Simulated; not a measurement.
# CH₃BFN: one molecule under many settings

Aim: run CH₃BFN under a spread of inputs, and see what each costs and gives.

The runs use an electronic-structure code, Gaussian basis; the settings change from run to run.

## Step 1: The relaxed structure

The geometry comes from an earlier relaxation with PBE0-D4 in a triple-zeta def2 set; it is a stationary point, not always the lowest conformer.

SMILES `BC(=N)F`, 7 atoms, charge 0, spin multiplicity 1.

Atoms are counted from 1 here; the program's logs count them from 0.

Bond lengths: B1–C2 1.561 Å, B1–H5 1.191 Å, B1–H6 1.192 Å, C2–N3 1.256 Å, C2–F4 1.341 Å, N3–H7 1.018 Å. Angles: C2–B1–H5 119.8°, C2–B1–H6 118.6°, H5–B1–H6 121.5°, B1–C2–N3 126.3°, B1–C2–F4 116.4°, N3–C2–F4 117.0°, C2–N3–H7 110.2°.

## Step 2: wPBEh/aug-cc-pVDZ

Set apart from the defaults: charge +1, multiplicity 2, atoms shaken by 0.03 Å.

in.yaml reads:

```yaml
crystal:
  periodic: [false, false, false]
  atoms:
    - {symbol: B, position_ang: [-0.373815, 0.858802, -0.222706]}
    - {symbol: C, position_ang: [0.598292, -0.356929, 0.069000]}
    - {symbol: N, position_ang: [0.125173, -1.529098, 0.457170]}
    - {symbol: F, position_ang: [1.857413, -0.238394, -0.279867]}
    - {symbol: H, position_ang: [-0.176946, 1.517411, -1.247111]}
    - {symbol: H, position_ang: [-1.267944, 1.075151, 0.455389]}
    - {symbol: H, position_ang: [-0.782394, -1.484114, 0.744586]}
basis:
  gaussian: {orbitals: aug-cc-pVDZ}
total_charge: 1
magnetization: {spin_polarized: true, initial_magnetization: 1}
hamiltonian: {xc: {name: wPBEh}}
```

Run with:

```bash
$ dft run in.yaml --threads 2 --pin off --events-out ev --progress --plain --max-ram 4352MiB
```

Output:

```text
Functional definition: wPBEh
  name "wPBEh"
  cite "Heyd, Scuseria & Ernzerhof, J. Chem. Phys. 118, 8207 (2003) doi:10.1063/1.1564060"
  cite "Krukau, Vydrov, Izmaylov & Scuseria, J. Chem. Phys. 125, 224106 (2006) doi:10.1063/1.2404663"
  cite "Heyd & Scuseria, J. Chem. Phys. 120, 7274 (2004) doi:10.1063/1.1668634"
  cite "Ernzerhof & Perdew, J. Chem. Phys. 109, 3313 (1998) doi:10.1063/1.476928"
  cite "Perdew, Burke & Ernzerhof, Phys. Rev. Lett. 77, 3865 (1996) doi:10.1103/PhysRevLett.77.3865"
  parent pbe
  parameter a = 0.25
  parameter omega = 0.11/bohr
  exchange = wpbe_x - a*pbe_x_sr(omega) + a*exact_x_sr(omega)
  correlation = pbe_c
1033 factors; their error is unknown
171 factors; integrals over basis functions are off by at most 1.0e-6 eV
mean field evaluation 1: about -5938.6172 eV, gradient 5.1e1 eV
mean field evaluation 2: about -5863.5856 eV, gradient 1.1e2 eV
mean field evaluation 4: about -5947.7654 eV, gradient 2.7e1 eV
mean field evaluation 8: about -5951.3459 eV, gradient 6.5e-1 eV
mean field evaluation 16: about -5951.3531 eV, gradient 1.7e-2 eV
mean field evaluation 32: about -5951.1966 eV, gradient 1.2e0 eV
mean field -5951.35312596 eV, -218.7081934069 hartree, gradient 1.1e-5 eV, S^2 0.765237; 2 other end points of the search recorded, 0 dependent functions left out
reference -5951.35317600 eV, -218.7081952458 hartree; 15, 14 occupied and 104, 105 virtual orbitals, 1033 factors
Total energy: -5951.35317600 eV, -218.7081952458 hartree
```

It took 7 s on 2 threads of Arm Neoverse V1, shared host.

⟨S²⟩ 0.765.

## Step 3: B2PLYP/def2-TZVPD

Set apart from the defaults: multiplicity 3, high accuracy.

in.yaml reads:

```yaml
crystal:
  periodic: [false, false, false]
  atoms:
    - {symbol: B, position_ang: [-0.350509, 0.865253, -0.251705]}
    - {symbol: C, position_ang: [0.571412, -0.355680, 0.056298]}
    - {symbol: N, position_ang: [0.197723, -1.487555, 0.451992]}
    - {symbol: F, position_ang: [1.864262, -0.223689, -0.274286]}
    - {symbol: H, position_ang: [-0.170632, 1.508697, -1.237620]}
    - {symbol: H, position_ang: [-1.271996, 1.080788, 0.473142]}
    - {symbol: H, position_ang: [-0.779062, -1.455815, 0.736480]}
basis:
  gaussian: {orbitals: def2-TZVPD}
magnetization: {spin_polarized: true, initial_magnetization: 2}
hamiltonian: {xc: {name: B2PLYP}}
accuracy: high
output: {forces: true}
```

Same command.

Output, shortened:

```text
Functional definition: B2PLYP
  name "B2PLYP"
  cite "Grimme, J. Chem. Phys. 124, 034108 (2006) doi:10.1063/1.2148954"
  cite "Becke, Phys. Rev. A 38, 3098 (1988) doi:10.1103/PhysRevA.38.3098"
  cite "Lee, Yang & Parr, Phys. Rev. B 37, 785 (1988) doi:10.1103/PhysRevB.37.785"
[...]
2924 factors; integrals over basis functions are off by at most 4.1e-9 eV
[...]
mean field -5956.17172583 eV, -218.8852736862 hartree, gradient 4.0e-8 eV, S^2 2.014518; 2 other end points of the search recorded, 0 dependent functions left out
4 core orbitals not correlated: weight in the atoms' cores, before any rotation towards them, 1.000 or more for the frozen orbitals, at most 0.000 for the correlated occupied ones
reference -5956.17175147 eV, -218.8852746283 hartree; 12, 10 occupied and 162, 164 virtual orbitals, 2924 factors
second order -22.26075368 eV of doubles, -0.00000000 eV of singles
[...]
Total energy: -5962.18215496 eV, -219.1061528827 hartree
Atom 0 at    -0.350509     0.865253    -0.251705 Å, force    -0.903399    -0.069535     0.365608 eV/Å
Atom 1 at     0.571412    -0.355680     0.056298 Å, force     2.716046     2.130862    -2.029972 eV/Å
Atom 2 at     0.197723    -1.487555     0.451992 Å, force    -2.373511    -0.447480     1.310786 eV/Å
Atom 3 at     1.864262    -0.223689    -0.274286 Å, force    -0.027148     0.138172    -0.211862 eV/Å
Atom 4 at    -0.170632     1.508697    -1.237620 Å, force     0.738023     0.011879     0.205277 eV/Å
Atom 5 at    -1.271996     1.080788     0.473142 Å, force    -0.067335    -0.338552    -0.097994 eV/Å
Atom 6 at    -0.779062    -1.455815     0.736480 Å, force    -0.082676    -1.425346     0.458157 eV/Å
Dipole moment:    -0.188325    -0.421699     0.201555 e Å
```

Run time: 78 s. Hardware: 2 threads of Arm Neoverse V1, shared host; peak memory 1.2 GiB.

Largest force 4.005 eV/Å, dipole 2.42 D, ⟨S²⟩ 2.015.

## Step 4: PBE0-DH/aug-cc-pVTZ

Set apart from the defaults: charge -1, multiplicity 2, a point charge of -1.00 e beside it.

in.yaml, as its differences from that of step 3:

```diff
@@ -11,6 +11,6 @@
 basis:
-  gaussian: {orbitals: def2-TZVPD}
-magnetization: {spin_polarized: true, initial_magnetization: 2}
-hamiltonian: {xc: {name: B2PLYP}}
-accuracy: high
+  gaussian: {orbitals: aug-cc-pVTZ, point_charges: [{charge: -1.00, position_ang: [6.222, -0.577, -0.476]}]}
+total_charge: -1
+magnetization: {spin_polarized: true, initial_magnetization: 1}
+hamiltonian: {xc: {name: PBE0-DH}}
 output: {forces: true}
```

The command is unchanged.

Output, shortened:

```text
Functional definition: PBE0-DH
  name "PBE0-DH"
  cite "Brémond & Adamo, J. Chem. Phys. 135, 024106 (2011) doi:10.1063/1.3604569"
  cite "Perdew, Burke & Ernzerhof, Phys. Rev. Lett. 77, 3865 (1996) doi:10.1103/PhysRevLett.77.3865"
[...]
1480 factors; integrals over basis functions are off by at most 8.4e-4 eV
[...]
mean field -5958.85363467 eV, -218.9838320180 hartree, gradient 9.9e-6 eV, S^2 0.761307; 6 other end points of the search recorded, 0 dependent functions left out
4 core orbitals not correlated: weight in the atoms' cores, before any rotation towards them, 1.000 or more for the frozen orbitals, at most 0.000 for the correlated occupied ones
reference -5958.85367111 eV, -218.9838333570 hartree; 12, 11 occupied and 237, 238 virtual orbitals, 1480 factors
second order -24.62366464 eV of doubles, -0.00000000 eV of singles
[...]
Total energy: -5961.93162918 eV, -219.0969462301 hartree
Atom 0 at    -0.350509     0.865253    -0.251705 Å, force     0.365704    -0.054251     0.113039 eV/Å
Atom 1 at     0.571412    -0.355680     0.056298 Å, force    -1.044145     1.654818    -0.772268 eV/Å
Atom 2 at     0.197723    -1.487555     0.451992 Å, force     0.170686    -1.733017     1.186453 eV/Å
Atom 3 at     1.864262    -0.223689    -0.274286 Å, force     0.097035    -0.411082    -0.075874 eV/Å
Atom 4 at    -0.170632     1.508697    -1.237620 Å, force     0.132145     0.326531    -0.141608 eV/Å
Atom 5 at    -1.271996     1.080788     0.473142 Å, force    -0.402978    -0.026088     0.152139 eV/Å
Atom 6 at    -0.779062    -1.455815     0.736480 Å, force     0.321011     0.263514    -0.434397 eV/Å
Dipole moment:     0.598166    -0.410440     0.117947 e Å
```

It took 50 s on 2 threads of Arm Neoverse V1, shared host; peak memory 1.3 GiB.

Largest force 2.107 eV/Å, ⟨S²⟩ 0.761.

## Step 5: wPBEh/aug-pcseg-2

This run has unrestricted orbitals, atoms shaken by 0.03 Å.

in.yaml reads:

```yaml
crystal:
  periodic: [false, false, false]
  atoms:
    - {symbol: B, position_ang: [-0.316672, 0.911534, -0.281993]}
    - {symbol: C, position_ang: [0.563495, -0.341724, 0.053545]}
    - {symbol: N, position_ang: [0.188519, -1.448159, 0.480696]}
    - {symbol: F, position_ang: [1.866908, -0.264738, -0.258299]}
    - {symbol: H, position_ang: [-0.170085, 1.561300, -1.217821]}
    - {symbol: H, position_ang: [-1.236529, 1.083089, 0.530152]}
    - {symbol: H, position_ang: [-0.717670, -1.505996, 0.712656]}
basis:
  gaussian: {orbitals: aug-pcseg-2}
magnetization: {spin_polarized: true, initial_magnetization: 0}
hamiltonian: {xc: {name: wPBEh}}
```

Launched as before.

Output, shortened:

```text
Functional definition: wPBEh
  name "wPBEh"
  cite "Heyd, Scuseria & Ernzerhof, J. Chem. Phys. 118, 8207 (2003) doi:10.1063/1.1564060"
  cite "Krukau, Vydrov, Izmaylov & Scuseria, J. Chem. Phys. 125, 224106 (2006) doi:10.1063/1.2404663"
  cite "Heyd & Scuseria, J. Chem. Phys. 120, 7274 (2004) doi:10.1063/1.1668634"
  cite "Ernzerhof & Perdew, J. Chem. Phys. 109, 3313 (1998) doi:10.1063/1.476928"
  cite "Perdew, Burke & Ernzerhof, Phys. Rev. Lett. 77, 3865 (1996) doi:10.1103/PhysRevLett.77.3865"
  parent pbe
[...]
962 factors; their error is unknown
144 factors; integrals over basis functions are off by at most 3.3e-6 eV
[...]
mean field -5963.79470854 eV, -219.1654131336 hartree, gradient 2.5e-5 eV, S^2 0.000000; 0 other end points of the search recorded, 0 dependent functions left out
reference -5963.79476431 eV, -219.1654151832 hartree; 15, 15 occupied and 238, 238 virtual orbitals, 962 factors
Total energy: -5963.79476431 eV, -219.1654151832 hartree
```

It took 8.5 s on 2 threads of Arm Neoverse V1, shared host; peak memory 0.68 GiB.

⟨S²⟩ 0.000.

## Step 6: PBE0-DH/6-31++G**

Options: the search for lower states set to full.

in.yaml reads:

```yaml
crystal:
  periodic: [false, false, false]
  atoms:
    - {symbol: B, position_ang: [-0.350509, 0.865253, -0.251705]}
    - {symbol: C, position_ang: [0.571412, -0.355680, 0.056298]}
    - {symbol: N, position_ang: [0.197723, -1.487555, 0.451992]}
    - {symbol: F, position_ang: [1.864262, -0.223689, -0.274286]}
    - {symbol: H, position_ang: [-0.170632, 1.508697, -1.237620]}
    - {symbol: H, position_ang: [-1.271996, 1.080788, 0.473142]}
    - {symbol: H, position_ang: [-0.779062, -1.455815, 0.736480]}
basis:
  gaussian: {orbitals: "6-31++G**"}
hamiltonian: {xc: {name: PBE0-DH}}
scf: {lower_state_search: full}
```

The command is unchanged.

Output, shortened:

```text
Functional definition: PBE0-DH
  name "PBE0-DH"
  cite "Brémond & Adamo, J. Chem. Phys. 135, 024106 (2011) doi:10.1063/1.3604569"
  cite "Perdew, Burke & Ernzerhof, Phys. Rev. Lett. 77, 3865 (1996) doi:10.1103/PhysRevLett.77.3865"
[...]
831 factors; integrals over basis functions are off by at most 1.2e-3 eV
[...]
mean field -5958.43280674 eV, -218.9683668768 hartree, gradient 4.2e-6 eV, S^2 0.000000; 0 other end points of the search recorded, 0 dependent functions left out
4 core orbitals not correlated: weight in the atoms' cores, before any rotation towards them, 1.000 or more for the frozen orbitals, at most 0.000 for the correlated occupied ones
reference -5958.43284546 eV, -218.9683682999 hartree; 11, 11 occupied and 79, 79 virtual orbitals, 831 factors
second order -18.75887892 eV of doubles, -0.00000000 eV of singles
Total energy: -5960.77770533 eV, -219.0545403106 hartree
```

It took 1.8 s on 2 threads of Arm Neoverse V1, shared host.

## Step 7: HSE06/6-31G

Options: unrestricted orbitals, atoms shaken by 0.08 Å, a grid of angular degree 11, D3(BJ) with three-body dispersion.

in.yaml reads:

```yaml
crystal:
  periodic: [false, false, false]
  atoms:
    - {symbol: B, position_ang: [-0.382560, 0.839893, -0.123517]}
    - {symbol: C, position_ang: [0.505034, -0.458826, 0.070835]}
    - {symbol: N, position_ang: [0.087227, -1.501759, 0.402990]}
    - {symbol: F, position_ang: [1.692223, -0.242961, -0.286712]}
    - {symbol: H, position_ang: [-0.109180, 1.500402, -1.331148]}
    - {symbol: H, position_ang: [-1.237459, 0.975548, 0.396564]}
    - {symbol: H, position_ang: [-0.785083, -1.419005, 0.616249]}
basis:
  gaussian: {orbitals: 6-31G, final_grid: {core_spheres: 5, valence_spheres: 4, degree: 11}}
magnetization: {spin_polarized: true, initial_magnetization: 0}
hamiltonian: {xc: {name: HSE06}, dispersion: d3bjatm}
output: {forces: true}
```

The command is unchanged.

Output, shortened:

```text
Functional definition: HSE06
  name "HSE06"
  cite "Heyd, Scuseria & Ernzerhof, J. Chem. Phys. 118, 8207 (2003) doi:10.1063/1.1564060"
  cite "Krukau, Vydrov, Izmaylov & Scuseria, J. Chem. Phys. 125, 224106 (2006) doi:10.1063/1.2404663"
  cite "Heyd & Scuseria, J. Chem. Phys. 120, 7274 (2004) doi:10.1063/1.1668634"
  cite "Ernzerhof & Perdew, J. Chem. Phys. 109, 3313 (1998) doi:10.1063/1.476928"
  cite "Perdew, Burke & Ernzerhof, Phys. Rev. Lett. 77, 3865 (1996) doi:10.1103/PhysRevLett.77.3865"
  parent pbe
[...]
  # The whole range is PBE's own exchange, as in plane waves. The composition of these papers is wPBEh.
[...]
556 factors; integrals over basis functions are off by at most 2.5e-4 eV
76 factors; integrals over basis functions are off by at most 3.8e-7 eV
[...]
mean field -5956.37425943 eV, -218.8927166586 hartree, gradient 3.7e-6 eV, S^2 0.000000; 0 other end points of the search recorded, 0 dependent functions left out
[...]
reference -5956.37428384 eV, -218.8927175556 hartree; 15, 15 occupied and 27, 27 virtual orbitals, 556 factors
Total energy: -5956.43588871 eV, -218.8949814929 hartree
Atom 0 at    -0.382560     0.839893    -0.123517 Å, force     6.378282    -0.450995    -6.943966 eV/Å
Atom 1 at     0.505034    -0.458826     0.070835 Å, force    -2.788029     9.043048    -1.052533 eV/Å
Atom 2 at     0.087227    -1.501759     0.402990 Å, force     3.566275    -8.723398     0.680000 eV/Å
Atom 3 at     1.692223    -0.242961    -0.286712 Å, force     7.070807     0.332350    -1.741115 eV/Å
Atom 4 at    -0.109180     1.500402    -1.331148 Å, force    -0.632333    -1.108160     2.792188 eV/Å
Atom 5 at    -1.237459     0.975548     0.396564 Å, force    -6.100341     1.441634     3.947162 eV/Å
Atom 6 at    -0.785083    -1.419005     0.616249 Å, force    -7.494661    -0.534479     2.318263 eV/Å
Dipole moment:    -0.470029     0.322864     0.154675 e Å
```

It took 0.7 s on 2 threads of Arm Neoverse V1, shared host.

Largest force 9.521 eV/Å, dipole 2.84 D, ⟨S²⟩ 0.000.

## Step 8: B97/def2-TZVP

Options: atoms shaken by 0.15 Å.

in.yaml reads:

```yaml
crystal:
  periodic: [false, false, false]
  atoms:
    - {symbol: B, position_ang: [-0.515555, 0.831392, -0.373400]}
    - {symbol: C, position_ang: [0.506190, -0.382178, -0.025877]}
    - {symbol: N, position_ang: [0.291637, -1.478855, 0.644859]}
    - {symbol: F, position_ang: [2.181591, -0.230740, -0.304653]}
    - {symbol: H, position_ang: [-0.303515, 1.602501, -1.095590]}
    - {symbol: H, position_ang: [-1.099498, 1.043430, 0.686815]}
    - {symbol: H, position_ang: [-1.188827, -1.507714, 0.534978]}
basis:
  gaussian: {orbitals: def2-TZVP}
hamiltonian: {xc: {name: B97}}
```

Launched as before.

Output, shortened:

```text
Functional definition: B97
  name "B97"
  cite "Becke, J. Chem. Phys. 107, 8554 (1997) doi:10.1063/1.475007"
[...]
      + integral(e_c_pw_opposite_spin*poly(b97_u_opposite, cos0, cos1, cos2))
792 factors; their error is unknown
[...]
mean field -5964.49438587 eV, -219.1911258012 hartree, gradient 6.1e-5 eV, S^2 0.000000; 0 other end points of the search recorded, 0 dependent functions left out
reference -5964.49440919 eV, -219.1911266583 hartree; 15, 15 occupied and 127, 127 virtual orbitals, 792 factors
Total energy: -5964.49440919 eV, -219.1911266583 hartree
```

Run time: 3 s. Hardware: 2 threads of Arm Neoverse V1, shared host.

## Step 9: wB97M-V/6-31++G**

This run has coordinates scaled by 1.12, density fitting with def2-universal-jkfit, a point charge of -1.00 e beside it, relativity set to none.

in.yaml reads:

```yaml
crystal:
  periodic: [false, false, false]
  atoms:
    - {symbol: B, position_ang: [-0.392570, 0.969083, -0.281909]}
    - {symbol: C, position_ang: [0.639982, -0.398362, 0.063053]}
    - {symbol: N, position_ang: [0.221450, -1.666062, 0.506230]}
    - {symbol: F, position_ang: [2.087974, -0.250531, -0.307200]}
    - {symbol: H, position_ang: [-0.191108, 1.689741, -1.386134]}
    - {symbol: H, position_ang: [-1.424635, 1.210483, 0.529919]}
    - {symbol: H, position_ang: [-0.872550, -1.630512, 0.824857]}
basis:
  gaussian: {orbitals: "6-31++G**", fitting: {mean_field: def2-universal-jkfit}, point_charges: [{charge: -1.00, position_ang: [5.214, -0.752, 0.221]}]}
hamiltonian: {xc: {name: wB97M-V}, pseudopotentials: {relativity: none}}
output: {forces: true}
```

The command is unchanged.

Output, shortened:

```text
Functional definition: wB97M-V
  name "wB97M-V"
  cite "Mardirossian & Head-Gordon, J. Chem. Phys. 144, 214110 (2016) doi:10.1063/1.4952647"
  cite "Becke, J. Chem. Phys. 107, 8554 (1997) doi:10.1063/1.475007"
  cite "Vydrov & Van Voorhis, J. Chem. Phys. 133, 244103 (2010) doi:10.1063/1.3521275"
  # Of w^i u^j: cxij and so on, Table III.
[...]
  gx(w, u) = 1 - cx + cx01*u + cx10*w
  gss(w, u) = css00 + css04*u^4 + css10*w + css20*w^2 + css43*w^4*u^3
  gos(w, u) = cos00 + cos10*w + (cos20 + cos21*u)*w^2 + (cos60 + cos61*u)*w^6
[...]
      + integral(e_c_pw_mod_opposite_spin*gos(b97_w_opposite, b97_u_opposite)) + vv10(b, c)
358 factors; integrals over basis functions are off by at most 3.3e-1 eV
358 factors; integrals over basis functions are off by at most 1.9e-4 eV
[...]
mean field -5963.61904316 eV, -219.1589575499 hartree, gradient 8.0e-5 eV, S^2 0.000000; 0 other end points of the search recorded, 0 dependent functions left out
[...]
reference -5963.61913630 eV, -219.1589609730 hartree; 15, 15 occupied and 79, 79 virtual orbitals, 358 factors
Total energy: -5963.61913630 eV, -219.1589609730 hartree
Atom 0 at    -0.392570     0.969083    -0.281909 Å, force     0.457775    -0.446100    -0.066249 eV/Å
Atom 1 at     0.639982    -0.398362     0.063053 Å, force    -0.161494    -3.407036     0.614317 eV/Å
Atom 2 at     0.221450    -1.666062     0.506230 Å, force    -0.372521     5.965419    -1.292879 eV/Å
Atom 3 at     2.087974    -0.250531    -0.307200 Å, force    -4.898763    -0.634115     1.190014 eV/Å
Atom 4 at    -0.191108     1.689741    -1.386134 Å, force    -0.344358    -1.455884     2.205009 eV/Å
Atom 5 at    -1.424635     1.210483     0.529919 Å, force     2.002009    -0.562999    -1.526182 eV/Å
Atom 6 at    -0.872550    -1.630512     0.824857 Å, force     3.229920     0.497172    -1.131861 eV/Å
Dipole moment:    -0.393646     0.396267     0.021947 e Å
```

Wall time 4.6 s (2 threads of Arm Neoverse V1, shared host).

Largest force 6.115 eV/Å, dipole 2.68 D.

## Step 10: BLYP/x2c-TZVPPall

This run has multiplicity 3, restricted open-shell orbitals, high accuracy.

in.yaml reads:

```yaml
crystal:
  periodic: [false, false, false]
  atoms:
    - {symbol: B, position_ang: [-0.350509, 0.865253, -0.251705]}
    - {symbol: C, position_ang: [0.571412, -0.355680, 0.056298]}
    - {symbol: N, position_ang: [0.197723, -1.487555, 0.451992]}
    - {symbol: F, position_ang: [1.864262, -0.223689, -0.274286]}
    - {symbol: H, position_ang: [-0.170632, 1.508697, -1.237620]}
    - {symbol: H, position_ang: [-1.271996, 1.080788, 0.473142]}
    - {symbol: H, position_ang: [-0.779062, -1.455815, 0.736480]}
basis:
  gaussian: {orbitals: x2c-TZVPPall}
magnetization: {spin_polarized: false, initial_magnetization: 2}
hamiltonian: {xc: {name: BLYP}}
accuracy: high
output: {forces: true}
```

Launched as before.

Output, shortened:

```text
Functional definition: BLYP
  name "BLYP"
  cite "Becke, Phys. Rev. A 38, 3098 (1988) doi:10.1103/PhysRevA.38.3098"
  cite "Lee, Yang & Parr, Phys. Rev. B 37, 785 (1988) doi:10.1103/PhysRevB.37.785"
[...]
2879 factors; integrals over basis functions are off by at most 6.3e-9 eV
[...]
mean field -5969.43163455 eV, -219.3725663436 hartree, gradient 6.8e-8 eV, S^2 2.000000; 6 other end points of the search recorded, 0 dependent functions left out
[...]
reference -5969.43168465 eV, -219.3725681848 hartree; 16, 14 occupied and 150, 152 virtual orbitals, 2879 factors
Total energy: -5969.43168465 eV, -219.3725681848 hartree
Relativity: scalar
Atom 0 at    -0.350509     0.865253    -0.251705 Å, force    -1.174894     0.093704     0.787597 eV/Å
Atom 1 at     0.571412    -0.355680     0.056298 Å, force     2.166910     1.947758    -1.971397 eV/Å
Atom 2 at     0.197723    -1.487555     0.451992 Å, force    -2.052207    -1.095106     1.494309 eV/Å
Atom 3 at     1.864262    -0.223689    -0.274286 Å, force     0.742322     0.348468    -0.424973 eV/Å
Atom 4 at    -0.170632     1.508697    -1.237620 Å, force     0.812430     0.124159    -0.170530 eV/Å
Atom 5 at    -1.271996     1.080788     0.473142 Å, force    -0.128242    -0.248079    -0.086948 eV/Å
Atom 6 at    -0.779062    -1.455815     0.736480 Å, force    -0.366318    -1.170904     0.371942 eV/Å
Dipole moment:    -0.178084    -0.288628     0.126679 e Å
```

It took 18 s on 2 threads of Arm Neoverse V1, shared host; peak memory 0.71 GiB.

Largest force 3.518 eV/Å, dipole 1.74 D.

## Step 11: The runs in one table

| level | charge | multiplicity | geometry | functions | energy (eV) | time |
| --- | --- | --- | --- | --- | --- | --- |
| wPBEh/aug-cc-pVDZ | 1 | 2 | shaken | 119 | -5951.353 | 7 s |
| B2PLYP/def2-TZVPD | 0 | 3 | relaxed | 178 | -5962.182 | 78 s |
| PBE0-DH/aug-cc-pVTZ | -1 | 2 | relaxed, point charge | 253 | -5961.932 | 50 s |
| wPBEh/aug-pcseg-2 | 0 | 1 | shaken | 253 | -5963.795 | 8.5 s |
| PBE0-DH/6-31++G** | 0 | 1 | relaxed | 94 | -5960.778 | 1.8 s |
| HSE06/6-31G | 0 | 1 | shaken | 42 | -5956.436 | 0.7 s |
| B97/def2-TZVP | 0 | 1 | shaken | 142 | -5964.494 | 3 s |
| wB97M-V/6-31++G** | 0 | 1 | scaled, point charge | 94 | -5963.619 | 4.6 s |
| BLYP/x2c-TZVPPall | 0 | 3 | relaxed | 166 | -5969.432 | 18 s |

## Step 12: What came out

| quantity | value |
| --- | --- |
| runs | 9 |
| quickest | HSE06/6-31G, 0.7 s |
| slowest | B2PLYP/def2-TZVPD, 78 s |

In words: The runs differ in state or geometry as well as level, so their energies can't be set against each other. Run time spans a factor of 111, from HSE06/6-31G to B2PLYP/def2-TZVPD. The jobs differ in tasks and options as well as level.
